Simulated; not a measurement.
# CrBrO: a trial structure relaxed

The task: take a trial cell of CrBrO to zero force and stress.

Method: DFT PBE, scalar-relativistic, plane waves, PAW.

1 further run of the same task is left out (it didn't finish).

### Step 1. The starting structure

The structure is monoclinic, space group Cm (No. 8). The conventional cell has a = 5.466 Å, b = 3.127 Å, c = 17.000 Å, α = 90.00°, β = 90.00°, γ = 90.00°. Cr (site symmetry m) has 3 O at 2.09 to 2.13 Å and 3 Br at 2.48 to 2.52 Å as nearest neighbours. Br (site symmetry m) has 3 Cr at 2.48 to 2.52 Å as nearest neighbours. Around O (site symmetry m) lie 3 Cr at 2.09 to 2.13 Å.

As a file:

```cif
data_structure
_symmetry_space_group_name_H-M 'Cm'
_symmetry_Int_Tables_number 8
_cell_length_a 5.4661
_cell_length_b 3.1270
_cell_length_c 17.0000
_cell_angle_alpha 90.000
_cell_angle_beta 90.000
_cell_angle_gamma 90.000
_cell_volume 290.57
loop_
_atom_site_label
_atom_site_type_symbol
_atom_site_symmetry_multiplicity
_atom_site_Wyckoff_symbol
_atom_site_fract_x
_atom_site_fract_y
_atom_site_fract_z
_atom_site_occupancy
Cr1 Cr 2 a 0.00000 0.50000 0.48094 1
Br1 Br 2 a 0.16187 0.00000 0.58157 1
O1 O 2 a 0.33813 0.50000 0.41843 1
```

A structure generator made this guess: Janus sheet modelled on a layer of VO2, with Cr on the V sites. The dimensions are guesses.

It is a sheet, periodic along a and b, with vacuum along c; volumes and pressures of the box carry no meaning, and space groups named for it are those of the box.

### Step 2. A first look at the guess

input.yaml

```yaml
crystal:
  lattice:
    - [3.12696324, 0.0, 0.0]
    - [-1.56348162, 2.73302746, 0.0]
    - [0.0, 0.0, 17.0]
  atoms:
    - { symbol: Cr, position: [0.5, 0.0, 0.48094118], spin: 3.0 }
    - { symbol: Br, position: [0.16187421, 0.32374841, 0.58156746] }
    - { symbol: O, position: [0.83812579, 0.67625159, 0.41843254] }
  periodic: [true, true, false]
basis:
  ecutwfc: 420
kpoints:
  mp_grid: { grid: [6, 6, 1] }
hamiltonian:
  xc: pbe
scf:
  occupations: { method: gaussian, width: 0.1 }
  lower_state_search: "off"
output:
  forces: true
  stress: true
  eigenvalues: true
  populations: true
magnetization:
  spin_polarized: true
```

Launch:

```sh
$ dft run input.yaml --threads 1 --pin off --max-ram 2560MiB --backend cpu --events-out ev --progress --plain --runs-dir out
```

Log (excerpt; [...] marks lines left out):

```text
Warning: crystal.periodic: the lattice vector that does not repeat stood 0.000° off the slab's normal, 17.000 Å along it as the deck builds it. The run solves the slab on a vector along the normal, 29.347 Å long, with every atom where it was (on the deck's vector they left 14.23 Å outside [...]
Warning: RAYON_NUM_THREADS=1 ignored (pool sized by the plan → 1); use --threads N
[...]
Pseudopotentials: kind: paw
Pseudopotential: Cr, paw, valence charge 14, recommended cutoff 420 eV (normal), Cr.paw
Pseudopotential: Br, paw, valence charge 7, recommended cutoff 420 eV (normal), Br.paw
Pseudopotential: O, paw, valence charge 6, recommended cutoff 420 eV (normal), O.paw
Functional definition: PBE
[...]
Crystal: 3 atoms, lattice volume = 250.798 Å³
[...]
E sigma→0 (E₀):  -6728.554648 eV
Fermi energy:    -5.447474 eV
[...]
--- Forces (eV/Å), atoms counted from 1 ---
  atom   1  Cr     0.00000000    -0.06032567    -3.88749564
  atom   2  Br     0.00000000     0.14709583     0.66199723
  atom   3  O      0.00000000    -0.08676987     3.22549933
[...]
--- 2D stress c σ (N/m, compression-positive) ---
        2.589136       0.000000       0.000000
        0.000000       1.667620       0.000000
        0.000000       0.000000       0.000000
  P = ½ c Tr σ = 2.1284 N/m
--- Band table (eV; the first three rows and the last of 26) ---
  k-point 0 ↑: bands = ["-78.8346", "-50.1629", "-50.1495", "-50.1418", "-23.6375", "-22.8901", "-12.2012", "-9.5604", "-9.5599", "-9.1628", "-7.2704", "-7.2419", "-6.8441", "-6.8242", "-6.1046", "-4.0646", "-3.9061", "-2.4980", "-1.3314"]
[...]
--- Löwdin populations: 3 sites ---
  site symbol       q [e]    m [muB]
     0     Cr     13.0507     2.9369
     1     Br      7.1491     0.0591
     2      O      6.6296    -0.0391
  spilling = 0.006322 (of n_electrons = 27.000000)
```

Run time: 28 s. Hardware: 1 thread of Intel Xeon at 2.70GHz, shared host; peak memory 0.51 GiB.

Per atom:

```csv
atom,moment in the atom's sphere (μB),Löwdin electrons
Cr1,2.49,13.05
Br2,0.02,7.15
O3,-0.04,6.63
```

The Löwdin counts miss 0.17 of the 27 electrons, which the atomic orbitals do not span, so they are no charges.

The probe gives largest force 3.89 eV/Å, gap on this mesh 1.07 eV. A guess like this is first relaxed loosely on the coarse mesh.

### Step 3. Rough relaxation on the coarse mesh

Changes to input.yaml since step 2:

```diff
@@ -26 +26,6 @@
   spin_polarized: true
+relax:
+  adjacent_minimum: "off"
+  f_tol: 0.04
+  max_steps: 70
+  cell: { stress_2d_tol: 0.16 }
```

Launch:

```sh
$ dft run input.yaml --threads 1 --pin off --max-ram 2560MiB --backend cpu --events-out ev --progress --plain --runs-dir out
```

Log:

```text
Warning: crystal.periodic: the lattice vector that does not repeat stood 0.000° off the slab's normal, 17.000 Å along it as the deck builds it. The run solves the slab on a vector along the normal, 29.347 Å long, with every atom where it was (on the deck's vector they left 14.23 Å outside them, and the widest stretch free of ions among them is 1.71 Å). A fractional position that the run reports is one of the run's cell, which starts as this one, and not of the deck's: it goes into a deck with that cell's vectors. The slab on that cell runs as it stands in a deck that lists each atom with its symbol and moment, types crystal.periodic and leaves out crystal.checkpoint, crystal.saddle_side, crystal.structure_sha256, crystal.space_group, crystal.setting, crystal.reduce_to_primitive, crystal.supercell, crystal.defects and each atom's wyckoff. Where those keys changed the vectors of the plane, lay the indices of each lattice_plane and lattice_line anew on these rows. Along the normal they count this vector already. An outside_sphere can name other atoms there (type this run's as sites). In the order of the run's atom list the slab is: crystal.lattice: [[3.12696324, 0.0, 0.0], [-1.56348162, 2.73302746, 0.0], [0.0, -0.0, 29.34658728]]; position: [0.5, 0.0, 0.27860139177314247]; position: [0.16187421, 0.32374841, 0.33689255672797946]; position: [0.8381257899999999, 0.67625159, 0.24239115479188353];
Warning: RAYON_NUM_THREADS=1 ignored (pool sized by the plan → 1); use --threads N
crystal.periodic: the lattice vector that does not repeat stood 0.000° off the slab's normal, 17.000 Å along it as the deck builds it. The run solves the slab on a vector along the normal, 29.347 Å long, with every atom where it was (on the deck's vector they left 14.23 Å outside them, and the widest stretch free of ions among them is 1.71 Å). A fractional position that the run reports is one of the run's cell, which starts as this one, and not of the deck's: it goes into a deck with that cell's vectors. The slab on that cell runs as it stands in a deck that lists each atom with its symbol and moment, types crystal.periodic and leaves out crystal.checkpoint, crystal.saddle_side, crystal.structure_sha256, crystal.space_group, crystal.setting, crystal.reduce_to_primitive, crystal.supercell, crystal.defects and each atom's wyckoff. Where those keys changed the vectors of the plane, lay the indices of each lattice_plane and lattice_line anew on these rows. Along the normal they count this vector already. An outside_sphere can name other atoms there (type this run's as sites). In the order of the run's atom list the slab is: crystal.lattice: [[3.12696324, 0.0, 0.0], [-1.56348162, 2.73302746, 0.0], [0.0, -0.0, 29.34658728]]; position: [0.5, 0.0, 0.27860139177314247]; position: [0.16187421, 0.32374841, 0.33689255672797946]; position: [0.8381257899999999, 0.67625159, 0.24239115479188353];
Engine: dft, x86_64-unknown-linux-gnu
[... 5 set-up lines as earlier in the session ...]
  parameter kappa = 0.804
  parameter beta = 0.06672455060314922
  exchange = pbe_x(kappa = kappa, mu = beta*pi^2/3)
  correlation = pbe_c(beta = beta)
Crystal: 3 atoms, lattice volume = 250.798 Å³
Basis set: ecut = 420 eV, 4851 PW (Γ), exchange–correlation on 48×48×400 points (8 copies of the dense FFT grid, shifted against one another)
Bands: 19, of which v1, the nominal top of the filled ones, is band 14 counted from 1 (13 counted from 0)
Symmetry: 2 space group operations
Space group: Cm (ITA 8), of the structure as read, at distance tolerance 6.3e-5 Å
Magnetic group: BNS 8.32 (UNI 39), of the structure as read, at distance tolerance 6.3e-5 Å
k-points: 13 of 36 (time reversal used)
Non-local potential: Cr, projectors of the file, l = 0: 3, l = 1: 2, l = 2: 3, l = 3: 1
Non-local potential: Br, projectors of the file, l = 0: 2, l = 1: 2, l = 2: 2
Non-local potential: O, projectors of the file, l = 0: 2, l = 1: 2, l = 2: 1
PAW form: soft (Blöchl's): semilocal exchange-correlation on the pseudo side does not see the compensation charge
PAW one-centre angular grid: Cr, 590 points (default); XC on 64 Gauss nodes
PAW one-centre angular grid: Br, 110 points (default); XC on 64 Gauss nodes
PAW one-centre angular grid: O, 110 points (default); XC on 64 Gauss nodes
Initial density: superposition of atomic densities (neutral atoms: chi_scale 0, normalization atom)
Starting moments: Σ|m| = 3 μB on 1 of 3 sites
Initial wavefunctions: pseudopotential atomic-orbital guess
Functional: x = pbe(κ = 0.804, μ = 0.2195149727645171), c = pbe(β = 0.06672455060314922)
SCF iter   1: F=—  HF=-6732.606816 eV  |F-HF|=—  |Δ(HF+E_count)|=         —  Δρ=4.54e-2 (↑4.54e-2 ↓3.88e-2)  dr2=2.28e1  dr2_m=1.75e-1  M=2.719 μB ∫|m|=2.755 μB  β_m=0.30  ethr=3.10e-3  ⟨swp⟩=14.1  Hψ=4312  notcnv=0
preconditioner: auto → LDOS  [metal: Δε(μ)=0.034 eV  Ē_g=9.807 eV  σ=0.100 eV  W_gap=0.19  n_scr=16 (ndim 8)  ℏωp=9.7 eV  f_vac=0.778  D(μ)=3.19/eV (n_scr^D=14)]
spin=Collinear: LDOS preconditioning applied to the charge; magnetization (m = ρ↑ − ρ↓) channel mixes plain (no charge-response kernel on spin).
SCF iter   2: F=—  HF=-6729.914720 eV  |F-HF|=—  |Δ(HF+E_count)|=    2.69e0  Δρ=2.83e-2 (↑2.43e-2 ↓2.83e-2)  dr2=9.56e0  dr2_m=1.24e-1  M=2.996 μB ∫|m|=3.046 μB  β_m=0.30  ethr=3.10e-3  ⟨swp⟩=3.7  Hψ=1366  notcnv=0  defer=23
Mixer restart at iter 2: flushing history
preconditioner: auto → none  [insulator: Δε(μ)=0.301 eV  Ē_g=10.589 eV  σ=0.100 eV  W_gap=0.96  n_scr=16 (ndim 8)  ℏωp=10.2 eV  f_vac=0.782  D(μ)=0.15/eV (n_scr^D=2)  ε∞_Penn≈1.9]
spin-set hold released at iteration 2 (the charge has settled, or the pull on large starting moments outlasts its swing): the magnetisation degrees of freedom join the quasi-Newton model from the next iteration; the mixer history was flushed
SCF iter   3: F=—  HF=-6730.581376 eV  |F-HF|=—  |Δ(HF+E_count)|=   6.67e-1  Δρ=5.44e-2 (↑5.44e-2 ↓3.86e-2)  dr2=3.27e1  dr2_m=2.51e-1  M=2.885 μB ∫|m|=3.154 μB  β_m=0.18  ethr=3.10e-3  ⟨swp⟩=4.5  Hψ=1540  notcnv=0  defer=25  recentre
SCF iter   4: F=—  HF=-6728.815858 eV  |F-HF|=—  |Δ(HF+E_count)|=    1.77e0  Δρ=1.68e-2 (↑1.14e-2 ↓1.68e-2)  dr2=3.08e0  dr2_m=1.39e-1  M=3.000 μB ∫|m|=3.088 μB  β_m=0.20  ethr=3.10e-3  ⟨swp⟩=3.9  Hψ=1487  notcnv=0  defer=22
SCF iter   5: F=—  HF=-6728.506141 eV  |F-HF|=—  |Δ(HF+E_count)|=   3.10e-1  Δρ=9.87e-3 (↑6.75e-3 ↓9.87e-3)  dr2=3.07e-1  dr2_m=9.62e-2  M=3.000 μB ∫|m|=3.137 μB  β_m=0.06  ethr=3.10e-3  ⟨swp⟩=2.5  Hψ=934  notcnv=0  defer=25
SCF iter   6: F=—  HF=-6728.550165 eV  |F-HF|=—  |Δ(HF+E_count)|=   4.40e-2  Δρ=1.10e-2 (↑1.10e-2 ↓6.04e-3)  dr2=4.45e-1  dr2_m=8.25e-2  M=3.000 μB ∫|m|=3.185 μB  β_m=0.20  ethr=1.14e-3  ⟨swp⟩=3.4  Hψ=1153  notcnv=0  defer=25
SCF iter   7: F=—  HF=-6728.545181 eV  |F-HF|=—  |Δ(HF+E_count)|=   4.98e-3  Δρ=3.32e-3 (↑2.69e-3 ↓3.32e-3)  dr2=5.43e-2  dr2_m=1.33e-2  M=3.000 μB ∫|m|=3.164 μB  β_m=0.24  ethr=1.14e-3  ⟨swp⟩=2.7  Hψ=807  notcnv=0  defer=25
SCF iter   8: F=—  HF=-6728.550909 eV  |F-HF|=—  |Δ(HF+E_count)|=   5.73e-3  Δρ=1.55e-3 (↑1.55e-3 ↓1.18e-3)  dr2=2.61e-3  dr2_m=3.49e-3  M=3.000 μB ∫|m|=3.177 μB  β_m=0.46  ethr=2.01e-4  ⟨swp⟩=2.3  Hψ=931  notcnv=0  defer=25
SCF iter   9: F=—  HF=-6728.554849 eV  |F-HF|=—  |Δ(HF+E_count)|=   3.94e-3  Δρ=1.25e-3 (↑1.25e-3 ↓5.63e-4)  dr2=7.58e-3  dr2_m=7.21e-4  M=3.000 μB ∫|m|=3.180 μB  β_m=0.46  ethr=9.68e-6  ⟨swp⟩=3.3  Hψ=987  notcnv=0  defer=25
SCF iter  10: F=—  HF=-6728.554630 eV  |F-HF|=—  |Δ(HF+E_count)|=   2.20e-4  Δρ=4.68e-4 (↑4.68e-4 ↓2.25e-4)  dr2=5.78e-4  dr2_m=1.14e-4  M=3.000 μB ∫|m|=3.175 μB  β_m=0.64  ethr=9.68e-6  ⟨swp⟩=2.5  Hψ=740  notcnv=0  defer=25
SCF iter  11: F=—  HF=-6728.554726 eV  |F-HF|=—  |Δ(HF+E_count)|=   9.70e-5  Δρ=1.59e-4 (↑1.59e-4 ↓1.15e-4)  dr2=2.05e-4  dr2_m=8.56e-6  M=3.000 μB ∫|m|=3.174 μB  β_m=0.78  ethr=2.14e-6  ⟨swp⟩=2.5  Hψ=771  notcnv=0  defer=25
SCF iter  12: F=—  HF=-6728.554723 eV  |F-HF|=—  |Δ(HF+E_count)|=   3.95e-6  Δρ=3.07e-5 (↑3.07e-5 ↓1.34e-5)  dr2=2.86e-6  dr2_m=8.71e-7  M=3.000 μB ∫|m|=3.171 μB  β_m=0.77  ethr=7.60e-7  ⟨swp⟩=2.7  Hψ=914  notcnv=0  defer=25
SCF iter  13: F=—  HF=-6728.554648 eV  |F-HF|=—  |Δ(HF+E_count)|=   7.48e-5  Δρ=2.14e-5 (↑2.14e-5 ↓6.91e-6)  dr2=1.26e-6  dr2_m=2.34e-7  M=3.000 μB ∫|m|=3.170 μB  β_m=0.76  ethr=1.06e-8  ⟨swp⟩=3.3  Hψ=1035  notcnv=0  defer=25
SCF iter  14: F=—  HF=-6728.554648 eV  |F-HF|=—  |Δ(HF+E_count)|=   4.10e-8  Δρ=7.12e-6 (↑7.12e-6 ↓1.57e-6)  dr2=2.01e-7  dr2_m=2.68e-8  M=3.000 μB ∫|m|=3.170 μB  β_m=0.87  ethr=4.65e-9  ⟨swp⟩=3.0  Hψ=935  notcnv=0  defer=25
iter 15 did not close the SCF: its close was put off until two iterations running show no level that it waits for move by more than its bar (scf_convergence_deferred on its scf_iter line)
SCF iter  15: F=-6728.554648 eV  HF=-6728.554648 eV  |F-HF|=7.16e-8  |Δ(HF+E_count)|=  9.81e-10  Δρ=1.42e-6 (↑1.14e-6 ↓1.42e-6)  dr2=7.33e-8  dr2_m=5.99e-10  M=3.000 μB ∫|m|=3.170 μB  β_m=0.72  ethr=3.70e-10  ⟨swp⟩=15.5  Hψ=3579  notcnv=0
iter 16 did not close the SCF: its close was put off until two iterations running show no level that it waits for move by more than its bar (scf_convergence_deferred on its scf_iter line)
SCF iter  16: F=-6728.554648 eV  HF=-6728.554648 eV  |F-HF|=7.34e-8  |Δ(HF+E_count)|=  2.42e-10  Δρ=1.70e-6 (↑1.70e-6 ↓6.91e-7)  dr2=7.56e-8  dr2_m=7.62e-10  M=3.000 μB ∫|m|=3.170 μB  β_m=0.51  ethr=2.72e-10  ⟨swp⟩=3.6  Hψ=1887  notcnv=0
SCF iter  17: F=-6728.554648 eV  HF=-6728.554648 eV  |F-HF|=1.10e-8  |Δ(HF+E_count)|=   7.00e-9  Δρ=7.27e-7 (↑7.27e-7 ↓2.92e-7)  dr2=1.12e-8  dr2_m=1.52e-10  M=3.000 μB ∫|m|=3.170 μB  ethr=2.72e-10  ⟨swp⟩=3.7  Hψ=1697  notcnv=0
SCF 1 converged in 17 iterations: F = -6728.554648 eV  dr2 = 1.12e-8
relax step   1: F+E_penalty+E_count = -6728.55464768 eV  Δ(F+E_penalty+E_count) = +0.000e0 eV  max|allowed force component| = 3.887e0 eV/Å  Δτ_max = 0.0000 Å  P = +2.128 N/m  Ω = 250.798 Å³  fix = [c, alpha, beta]  reactions: c +0.000 N/m; alpha +0.000 N/m/rad  (17 SCF iters, dr2 threshold 1.00e-7 eV, accepted)
[... 22 lines left out ...]
relax step   2: F+E_penalty+E_count = -6729.12693627 eV  Δ(F+E_penalty+E_count) = -5.723e-1 eV  max|allowed force component| = 6.603e-1 eV/Å  Δτ_max = 0.1988 Å  P = -1.149 N/m  Ω = 269.045 Å³  energy of the carried Pulay correction = -6.037e-3 eV  fix = [c, alpha, beta]  reactions: c -0.000 N/m; alpha +0.000 N/m/rad  (12 SCF iters, dr2 threshold 3.00e-7 eV, accepted)
[... 17 lines left out ...]
relax step   3: F+E_penalty+E_count = -6729.14709235 eV  Δ(F+E_penalty+E_count) = -2.016e-2 eV  max|allowed force component| = 7.591e-2 eV/Å  Δτ_max = 0.0260 Å  P = -0.329 N/m  Ω = 266.116 Å³  energy of the carried Pulay correction = -5.097e-3 eV  fix = [c, alpha, beta]  reactions: c -0.000 N/m; alpha +0.000 N/m/rad  (10 SCF iters, dr2 threshold 3.00e-7 eV, accepted)
[... 14 lines left out ...]
relax step   4: F+E_penalty+E_count = -6729.14814993 eV  Δ(F+E_penalty+E_count) = -1.058e-3 eV  max|allowed force component| = 9.042e-3 eV/Å  Δτ_max = 0.0033 Å  P = -0.016 N/m  Ω = 265.218 Å³  energy of the carried Pulay correction = -4.806e-3 eV  fix = [c, alpha, beta]  reactions: c -0.000 N/m; alpha +0.000 N/m/rad  (8 SCF iters, dr2 threshold 3.00e-7 eV, accepted)
[... 15 lines left out ...]
relax step   5: F+E_penalty+E_count = -6729.15519384 eV  Δ(F+E_penalty+E_count) = -7.044e-3 eV  max|allowed force component| = 9.084e-3 eV/Å  Δτ_max = 0.0000 Å  P = +0.141 N/m  Ω = 265.218 Å³  fix = [c, alpha, beta]  reactions: c +0.000 N/m; alpha -0.000 N/m/rad  stress off target by 1.57e-1 N/m on what of the cell is left free  SCF on the basis re-selected at this cell (its energy is not comparable with the rows above)  (10 SCF iters)
basis re-selected at this cell: Δ(F+E_penalty+E_count) = -7.044e-3 eV, ΔP = +0.156 N/m vs the last step (what re-selecting the basis moved, of the pressure what is left beyond the Pulay correction that the steps carried, after the strain that the cell walked since its last selection, with what the two solves' SCF thresholds leave and, on support functions, any second-order correction that the steps lacked; it is no measure of the basis error at this ecutwfc). This SCF's stress stands 1.57e-1 N/m from its target on what of the cell is left free (relax.cell.stress_2d_tol is 1.60e-1 N/m) and its largest allowed force component is 9.08e-3 eV/Å (relax.f_tol is 4.00e-2 eV/Å): within both
SCF converged after 10 iterations
Magnetization: 3.0000 μB (15.0000 up, 12.0000 down)
Absolute magnetization: 3.1198 μB (∫|ρ↑−ρ↓|, with the PAW one-centre terms)
Spin contamination: 0.0344 ħ² per cell (⟨S²⟩ above its minimum at these occupations)
Per-site moments (μB) at R_I (Å): [(2.3926224324949494, 0.8238198045967374), (0.005482959119273379, 1.0643819562390346), (0.031414947252797, 0.8238198045967374)]
Free energy (F): -6729.155194 eV
Harris-Foulkes:  -6729.155194 eV  (|F-HF|=5.46e-11)
Internal energy: -6729.154166 eV  (E = F + TS)
E sigma→0 (E₀):  -6729.154680 eV
Entropy (-TS):   -0.001028 eV (-0.343 meV/atom)
Fermi energy:    -5.057939 eV
--- Per-component energies (eV) ---
  E_band       = -665.806106
  E_kinetic    = 647.393183
  E_local      = -47211.950266  (includes V_loc(G=0)·N_el)
  E_nonlocal   = 200.232825
  E_hartree    = 23179.491876
  E_xc         = -476.028265
  E_vxc        = -373.211915  (∫ρ·V_xc dr)
  E_paw        = -3600.823027  (= ΣΔE_a)
  E_vpaw       = -287.256568  (= ΣTr[D̂ρ^β])
  E_aug_tail   = 0.002741  (compensation charges beyond the density's cutoff)
  E_ewald      = 20532.526767
  E_smearing   = -0.001028  (= −TS)
  E_closure    = 0.000000  (closes the sum)
  Σ components = -6729.155194   (vs F -6729.155194, Δ=0.00e0)
--- Forces (eV/Å), atoms counted from 1 ---
  atom   1  Cr    -0.00000000     0.00829077     0.00405989
  atom   2  Br     0.00000000     0.00079373    -0.00327597
  atom   3  O     -0.00000000    -0.00908446    -0.00078063
  max |Σ_I F_I| component: 3.28e-6 eV/Å
--- 2D stress c σ (N/m, compression-positive) ---
        0.156996       0.000000       0.000000
        0.000000       0.124556       0.000000
        0.000000       0.000000       0.000000
  P = ½ c Tr σ = 0.1408 N/m
--- Band table (eV; the first three rows and the last of 26) ---
  k-point 0 ↑: bands = ["-78.5693", "-49.9280", "-49.9279", "-49.8113", "-23.8259", "-21.8728", "-11.1086", "-10.3753", "-10.3746", "-8.9004", "-6.9189", "-6.9170", "-6.1802", "-6.1785", "-5.4170", "-3.2303", "-3.2257", "-1.7714", "-0.7654"]
  k-point 1 ↑: bands = ["-78.5677", "-49.9466", "-49.9323", "-49.8087", "-23.6937", "-21.6508", "-11.1966", "-10.2523", "-10.1866", "-8.6781", "-8.2877", "-7.4334", "-6.5074", "-6.0088", "-5.2066", "-3.9158", "-3.4390", "-1.0619", "-0.1423"]
  k-point 2 ↑: bands = ["-78.5645", "-49.9837", "-49.9408", "-49.8033", "-23.4503", "-21.0932", "-11.2479", "-10.8880", "-9.8005", "-9.5655", "-8.5066", "-8.0021", "-6.4225", "-6.1311", "-5.5300", "-4.4706", "-3.7852", "0.4721", "1.0652"]
  k-point 12 ↓: bands = ["-75.6012", "-47.2047", "-47.1554", "-46.6830", "-23.2595", "-20.7215", "-11.2958", "-10.4399", "-9.4665", "-9.2395", "-8.7502", "-7.8750", "-3.9548", "-3.2550", "-3.1003", "-2.8731", "-2.3836", "1.1777", "2.4836"]
--- Relaxed structure (4 steps of the walk, 4 accepted, 1 SCFs on fresh bases) ---
  F+E_penalty+E_count = -6729.15519384 eV   max|allowed force component| = 9.084e-3 eV/Å   (the final SCF, on the basis selected at the relaxed cell)
  cell:  # Å, volume = 265.2181 Å³
    - [3.2298286270013103, 0.0, -8.242894104826036e-112]
    - [-1.6149143135006552, 2.7981181021713364, -1.4592656750420766e-111]
    - [-7.735965942697643e-111, -2.009475165012947e-110, 29.34658728]
  atoms:
    - { symbol: Cr, position: [0.49989821804205936, -0.0002035639158812321, 0.27384235003213814] }
    - { symbol: Br, position: [0.1666448249581861, 0.3332896499163722, 0.33460728638091836] }
    - { symbol: O, position: [0.8334569569997545, 0.6669139139995091, 0.24943546687994908] }
--- Löwdin populations: 3 sites ---
  site symbol       q [e]    m [muB]
     0     Cr     12.9500     2.8708
     1     Br      7.1708     0.0308
     2      O      6.7160     0.0501
  spilling = 0.006046 (of n_electrons = 27.000000)
```

Wall time 97 s (1 thread of Intel Xeon at 2.70GHz, shared host); peak memory 0.55 GiB.

Step by step:

```csv
step,energy from step 1 (eV/cell),largest force component (eV/Å),area (Å²)
1,0.0000,3.8874,8.546
2,-0.5723,0.6603,9.168
3,-0.5924,0.0759,9.068
4,-0.5935,0.0090,9.037
5,-0.6005,0.0091,9.037
```

Step 1 is the start. The plane-wave basis is chosen anew at step 5, where the geometry repeats and the energy can jump. The program itself set the box along c to 29.3 Å, to cut off the images.

```csv
,before,after
a (Å),3.127,3.230
b (Å),3.149,3.231
γ (°),119.8,120.0
area (Å²/atom),2.85,3.01
thickness between outermost nuclei (Å),2.77,2.50
shortest distance (Å),2.087,1.997
layer group,cm11 (No. 13),p3m1 (No. 69)
```

Site by site:

```csv
atom,moment in the atom's sphere (μB),Löwdin electrons
Cr1,2.39,12.95
Br2,0.01,7.17
O3,0.03,6.72
```

The Löwdin counts miss 0.16 of the 27 electrons, which the atomic orbitals do not span, so they are no charges.

(Continued in part 2 of 2.)
